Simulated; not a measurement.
# C₂H₆F₂O₂Sn: single points with varied inputs, part 2 of 2

Gaussian basis; the settings change from run to run. Earlier steps stand in the parts before.

**5. wB97M-V/STO-3G**

Set apart from the defaults: high accuracy.

The input, in.yaml:

```yaml
crystal:
  periodic: [false, false, false]
  atoms:
    - {symbol: C, position_ang: [-1.704670, 1.835624, -0.475602]}
    - {symbol: O, position_ang: [-0.316516, 1.578430, -0.328696]}
    - {symbol: Sn, position_ang: [0.322502, 0.242658, 0.904941]}
    - {symbol: F, position_ang: [2.103869, 0.717027, 1.349990]}
    - {symbol: F, position_ang: [-0.744955, 0.314325, 2.470749]}
    - {symbol: O, position_ang: [0.311807, -1.590034, 0.308616]}
    - {symbol: C, position_ang: [1.362414, -2.105075, -0.494913]}
    - {symbol: H, position_ang: [-2.189510, 2.053860, 0.480901]}
    - {symbol: H, position_ang: [-2.225454, 0.999181, -0.953974]}
    - {symbol: H, position_ang: [-1.798287, 2.712922, -1.118725]}
    - {symbol: H, position_ang: [2.346699, -1.941322, -0.045506]}
    - {symbol: H, position_ang: [1.196826, -3.180717, -0.582075]}
    - {symbol: H, position_ang: [1.355777, -1.671678, -1.500804]}
basis:
  gaussian: {orbitals: STO-3G}
hamiltonian: {xc: {name: wB97M-V}}
accuracy: high
```

Launch:

```
dft run in.yaml --threads 2 --pin off --events-out ev --progress --plain --max-ram 20480MiB --backend cpu
```

The log of the run, shortened:

```text
Functional definition: wB97M-V
  name "wB97M-V"
  cite "Mardirossian & Head-Gordon, J. Chem. Phys. 144, 214110 (2016) doi:10.1063/1.4952647"
  cite "Becke, J. Chem. Phys. 107, 8554 (1997) doi:10.1063/1.475007"
  cite "Vydrov & Van Voorhis, J. Chem. Phys. 133, 244103 (2010) doi:10.1063/1.3521275"
  # Of w^i u^j: cxij and so on, Table III.
[...]
  gx(w, u) = 1 - cx + cx01*u + cx10*w
  gss(w, u) = css00 + css04*u^4 + css10*w + css20*w^2 + css43*w^4*u^3
  gos(w, u) = cos00 + cos10*w + (cos20 + cos21*u)*w^2 + (cos60 + cos61*u)*w^6
[...]
      + integral(e_c_pw_mod_opposite_spin*gos(b97_w_opposite, b97_u_opposite)) + vv10(b, c)
1323 factors; integrals over basis functions are off by at most 5.3e-9 eV
332 factors; integrals over basis functions are off by at most 1.1e-9 eV
[...]
mean field -173866.30986042 eV, -6389.4690365529 hartree, gradient 2.2e-8 eV, S^2 0.000000; 0 other end points of the search recorded, 0 dependent functions left out
reference -173866.30986395 eV, -6389.4690366826 hartree; 51, 51 occupied and 12, 12 virtual orbitals, 1323 factors
Total energy: -173866.30986395 eV, -6389.4690366826 hartree
```

Wall time 31 s (2 threads of AMD EPYC 7R13, shared host); peak memory 0.72 GiB.

**6. B3LYP/x2c-TZVPPall**

Set apart from the defaults: D3(BJ) with three-body dispersion.

Edit in.yaml of step 5 so:

```diff
@@ -17,4 +17,4 @@
 basis:
-  gaussian: {orbitals: STO-3G}
-hamiltonian: {xc: {name: wB97M-V}}
-accuracy: high
+  gaussian: {orbitals: x2c-TZVPPall}
+hamiltonian: {xc: {name: B3LYP}, dispersion: d3bjatm}
+output: {forces: true}
```

Launch:

```
dft run in.yaml --threads 2 --pin off --events-out ev --progress --plain --max-ram 20480MiB --backend cuda --devices 0, --max-vram 18GiB
```

The log of the run, shortened:

```text
Functional definition: B3LYP
  name "B3LYP"
  cite "Stephens, Devlin, Chabalowski & Frisch, J. Phys. Chem. 98, 11623 (1994) doi:10.1021/j100096a001"
  cite "Becke, Phys. Rev. A 38, 3098 (1988) doi:10.1103/PhysRevA.38.3098"
  cite "Lee, Yang & Parr, Phys. Rev. B 37, 785 (1988) doi:10.1103/PhysRevB.37.785"
  cite "Vosko, Wilk & Nusair, Can. J. Phys. 58, 1200 (1980) doi:10.1139/p80-159"
[...]
1969 factors; their error is unknown
[...]
mean field -179792.40251104 eV, -6607.2489246132 hartree, gradient 2.0e-5 eV, S^2 0.000000; 0 other end points of the search recorded, 0 dependent functions left out
[...]
reference -179792.40282143 eV, -6607.2489360200 hartree; 51, 51 occupied and 279, 279 virtual orbitals, 1969 factors
Total energy: -179792.84476117 eV, -6607.2651770059 hartree
Relativity: scalar
[...]
Atom 3 at     2.103869     0.717027     1.349990 Å, force     0.452368     0.120131     0.112155 eV/Å
Atom 4 at    -0.744955     0.314325     2.470749 Å, force    -0.271631     0.018095     0.396957 eV/Å
Atom 5 at     0.311807    -1.590034     0.308616 Å, force    -0.203512    -0.268510     0.039409 eV/Å
Atom 6 at     1.362414    -2.105075    -0.494913 Å, force     0.272106    -0.188254    -0.217083 eV/Å
Atom 7 at    -2.189510     2.053860     0.480901 Å, force     0.031446    -0.017547    -0.061421 eV/Å
Atom 8 at    -2.225454     0.999181    -0.953974 Å, force     0.031389     0.046550     0.032537 eV/Å
Atom 9 at    -1.798287     2.712922    -1.118725 Å, force    -0.001499    -0.050775     0.036177 eV/Å
Atom 10 at     2.346699    -1.941322    -0.045506 Å, force    -0.064049    -0.007365    -0.030289 eV/Å
Atom 11 at     1.196826    -3.180717    -0.582075 Å, force     0.014427     0.060662     0.000238 eV/Å
Atom 12 at     1.355777    -1.671678    -1.500804 Å, force     0.001986    -0.021063     0.061365 eV/Å
Dipole moment:    -0.181791    -0.138987    -0.511999 e Å
```

Wall time 6 s (1 × H100 (card shared with other runs) with 2 threads of AMD EPYC 7R13, shared host); peak host memory 1 GiB.

Largest force 0.481 eV/Å, dipole 2.69 D.

**7. wB97M-V/ANO-RCC-VTZP**

This run has unrestricted orbitals, finite nuclei, high accuracy.

Edit in.yaml of step 6 so:

```diff
@@ -17,4 +17,6 @@
 basis:
-  gaussian: {orbitals: x2c-TZVPPall}
-hamiltonian: {xc: {name: B3LYP}, dispersion: d3bjatm}
+  gaussian: {orbitals: ANO-RCC-VTZP, nuclear_model: gaussian}
+magnetization: {spin_polarized: true, initial_magnetization: 0}
+hamiltonian: {xc: {name: wB97M-V}}
+accuracy: high
 output: {forces: true}
```

Same command.

The log of the run, shortened:

```text
Functional definition: wB97M-V
  name "wB97M-V"
  cite "Mardirossian & Head-Gordon, J. Chem. Phys. 144, 214110 (2016) doi:10.1063/1.4952647"
  cite "Becke, J. Chem. Phys. 107, 8554 (1997) doi:10.1063/1.475007"
  cite "Vydrov & Van Voorhis, J. Chem. Phys. 133, 244103 (2010) doi:10.1063/1.3521275"
  # Of w^i u^j: cxij and so on, Table III.
[...]
  gx(w, u) = 1 - cx + cx01*u + cx10*w
  gss(w, u) = css00 + css04*u^4 + css10*w + css20*w^2 + css43*w^4*u^3
  gos(w, u) = cos00 + cos10*w + (cos20 + cos21*u)*w^2 + (cos60 + cos61*u)*w^6
[...]
      + integral(e_c_pw_mod_opposite_spin*gos(b97_w_opposite, b97_u_opposite)) + vv10(b, c)
6503 factors; integrals over basis functions are off by at most 4.9e-9 eV
817 factors; integrals over basis functions are off by at most 1.9e-9 eV
[...]
Atom 3 at     2.103869     0.717027     1.349990 Å, force     0.066118     0.012347     0.010208 eV/Å
Atom 4 at    -0.744955     0.314325     2.470749 Å, force    -0.044200     0.004418     0.051582 eV/Å
Atom 5 at     0.311807    -1.590034     0.308616 Å, force    -0.185268     0.144250     0.153429 eV/Å
Atom 6 at     1.362414    -2.105075    -0.494913 Å, force     0.269144    -0.195529    -0.222064 eV/Å
Atom 7 at    -2.189510     2.053860     0.480901 Å, force     0.065375    -0.026787    -0.088311 eV/Å
Atom 8 at    -2.225454     0.999181    -0.953974 Å, force     0.068982     0.080030     0.052306 eV/Å
Atom 9 at    -1.798287     2.712922    -1.118725 Å, force    -0.006717    -0.103809     0.076658 eV/Å
Atom 10 at     2.346699    -1.941322    -0.045506 Å, force    -0.108248    -0.005986    -0.032308 eV/Å
Atom 11 at     1.196826    -3.180717    -0.582075 Å, force     0.033975     0.124664     0.000135 eV/Å
Atom 12 at     1.355777    -1.671678    -1.500804 Å, force    -0.010606    -0.035441     0.111958 eV/Å
Dipole moment:    -0.183920    -0.140613    -0.517994 e Å
```

It took 2.5 min on 1 × H100 (card shared with other runs) with 2 threads of AMD EPYC 7R13, shared host; peak host memory 3.1 GiB.

Largest force 0.400 eV/Å, dipole 2.73 D, ⟨S²⟩ 0.000.

**8. B97/def2-TZVPP**

Set apart from the defaults: atoms shaken by 0.15 Å, high accuracy.

The input, in.yaml:

```yaml
crystal:
  periodic: [false, false, false]
  atoms:
    - {symbol: C, position_ang: [-1.866183, 1.639543, -0.575326]}
    - {symbol: O, position_ang: [-0.478600, 1.451435, -0.361643]}
    - {symbol: Sn, position_ang: [0.266380, 0.160599, 0.929923]}
    - {symbol: F, position_ang: [1.997477, 0.643688, 1.467121]}
    - {symbol: F, position_ang: [-0.971573, 0.425345, 2.511848]}
    - {symbol: O, position_ang: [0.220713, -1.742605, 0.245893]}
    - {symbol: C, position_ang: [1.443203, -2.039693, -0.464109]}
    - {symbol: H, position_ang: [-2.261743, 2.067334, 0.501378]}
    - {symbol: H, position_ang: [-2.131958, 0.769125, -0.748789]}
    - {symbol: H, position_ang: [-1.831642, 2.844874, -1.171405]}
    - {symbol: H, position_ang: [2.486297, -1.769273, -0.032469]}
    - {symbol: H, position_ang: [0.867691, -3.373583, -0.562301]}
    - {symbol: H, position_ang: [1.434490, -1.413061, -1.471065]}
basis:
  gaussian: {orbitals: def2-TZVPP}
hamiltonian: {xc: {name: B97}}
accuracy: high
output: {forces: true}
```

Same command.

The log of the run, shortened:

```text
Functional definition: B97
  name "B97"
  cite "Becke, J. Chem. Phys. 107, 8554 (1997) doi:10.1063/1.475007"
[...]
      + integral(e_c_pw_opposite_spin*poly(b97_u_opposite, cos0, cos1, cos2))
5866 factors; integrals over basis functions are off by at most 4.5e-7 eV
[...]
mean field -17530.18180835 eV, -644.2222990728 hartree, gradient 4.5e-8 eV, S^2 0.000000; 0 other end points of the search recorded, 0 dependent functions left out
[...]
reference -17530.18181197 eV, -644.2222992057 hartree; 37, 37 occupied and 283, 283 virtual orbitals, 5866 factors
Total energy: -17530.18181197 eV, -644.2222992057 hartree
Atom 0 at    -1.866183     1.639543    -0.575326 Å, force     3.640668    12.988601     5.056972 eV/Å
Atom 1 at    -0.478600     1.451435    -0.361643 Å, force     2.095266    -0.204126     0.147361 eV/Å
[...]
Atom 3 at     1.997477     0.643688     1.467121 Å, force     0.784380     0.167800     0.130080 eV/Å
Atom 4 at    -0.971573     0.425345     2.511848 Å, force     1.241951    -0.395667    -1.358819 eV/Å
Atom 5 at     0.220713    -1.742605     0.245893 Å, force     1.098576     2.421029     1.210392 eV/Å
Atom 6 at     1.443203    -2.039693    -0.464109 Å, force    -2.145558    -2.178334    -2.012412 eV/Å
Atom 7 at    -2.261743     2.067334     0.501378 Å, force     0.066405    -1.381041    -2.515656 eV/Å
Atom 8 at    -2.131958     0.769125    -0.748789 Å, force    -4.441568    -7.397167    -3.103494 eV/Å
Atom 9 at    -1.831642     2.844874    -1.171405 Å, force    -0.890869    -4.337807     0.677167 eV/Å
Atom 10 at     2.486297    -1.769273    -0.032469 Å, force    -1.794798    -1.221347     0.123334 eV/Å
Atom 11 at     0.867691    -3.373583    -0.562301 Å, force     3.346210     3.482651    -0.514070 eV/Å
Atom 12 at     1.434490    -1.413061    -1.471065 Å, force    -0.048609    -1.799467     1.414980 eV/Å
Dipole moment:     0.057878    -0.155953    -0.514872 e Å
```

It took 21 s on 1 × H100 (card shared with other runs) with 2 threads of AMD EPYC 7R13, shared host; peak host memory 1.6 GiB.

Largest force 14.406 eV/Å, dipole 2.60 D.

**9. All runs side by side**

```
               level  charge  multiplicity  geometry  functions  energy (eV)     time
    rPW86-PBE/STO-3G      -1             2    scaled         63  -173901.256    2.8 s
LC-wPBE/ANO-RCC-VTZP      -1             2    shaken        332  -179768.484     16 s
  B2PLYP/def2-mTZVPP       0             1   relaxed        200   -17521.558     68 s
      wB97M-V/STO-3G       0             1   relaxed         63  -173866.310     31 s
  B3LYP/x2c-TZVPPall       0             1   relaxed        330  -179792.845      6 s
wB97M-V/ANO-RCC-VTZP       0             1   relaxed        332  -179766.561  2.5 min
      B97/def2-TZVPP       0             1    shaken        320   -17530.182     21 s
```

**10. Summary of results**

The summary covers parts 1 to 2.

| quantity | value |
| --- | --- |
| runs | 7 |
| quickest | rPW86-PBE/STO-3G, 2.8 s |
| slowest | wB97M-V/ANO-RCC-VTZP, 2.5 min |
| spread of total energies, same state and geometry | 162271.3 eV |
| dipole, same state and geometry | 2.69 to 2.73 D |

wB97M-V/ANO-RCC-VTZP took 52 times as long as rPW86-PBE/STO-3G. The jobs differ in tasks and options as well as level. The totals spread over 162271 eV; they can't be compared across methods or bases. Some of these runs are scalar-relativistic and others not, which shifts the totals of all-electron atoms past neon by eV; core potentials, where a basis has them, take the core out of the total altogether. At the PBE0-D4/def2-TZVP geometry and in the same state, runs without warnings or point charges leave forces up to 0.73 eV/Å (B2PLYP/def2-mTZVPP), against 14.4 eV/Å where the atoms were moved. At that geometry and state the dipole changes by 1 % between the lowest and highest value.
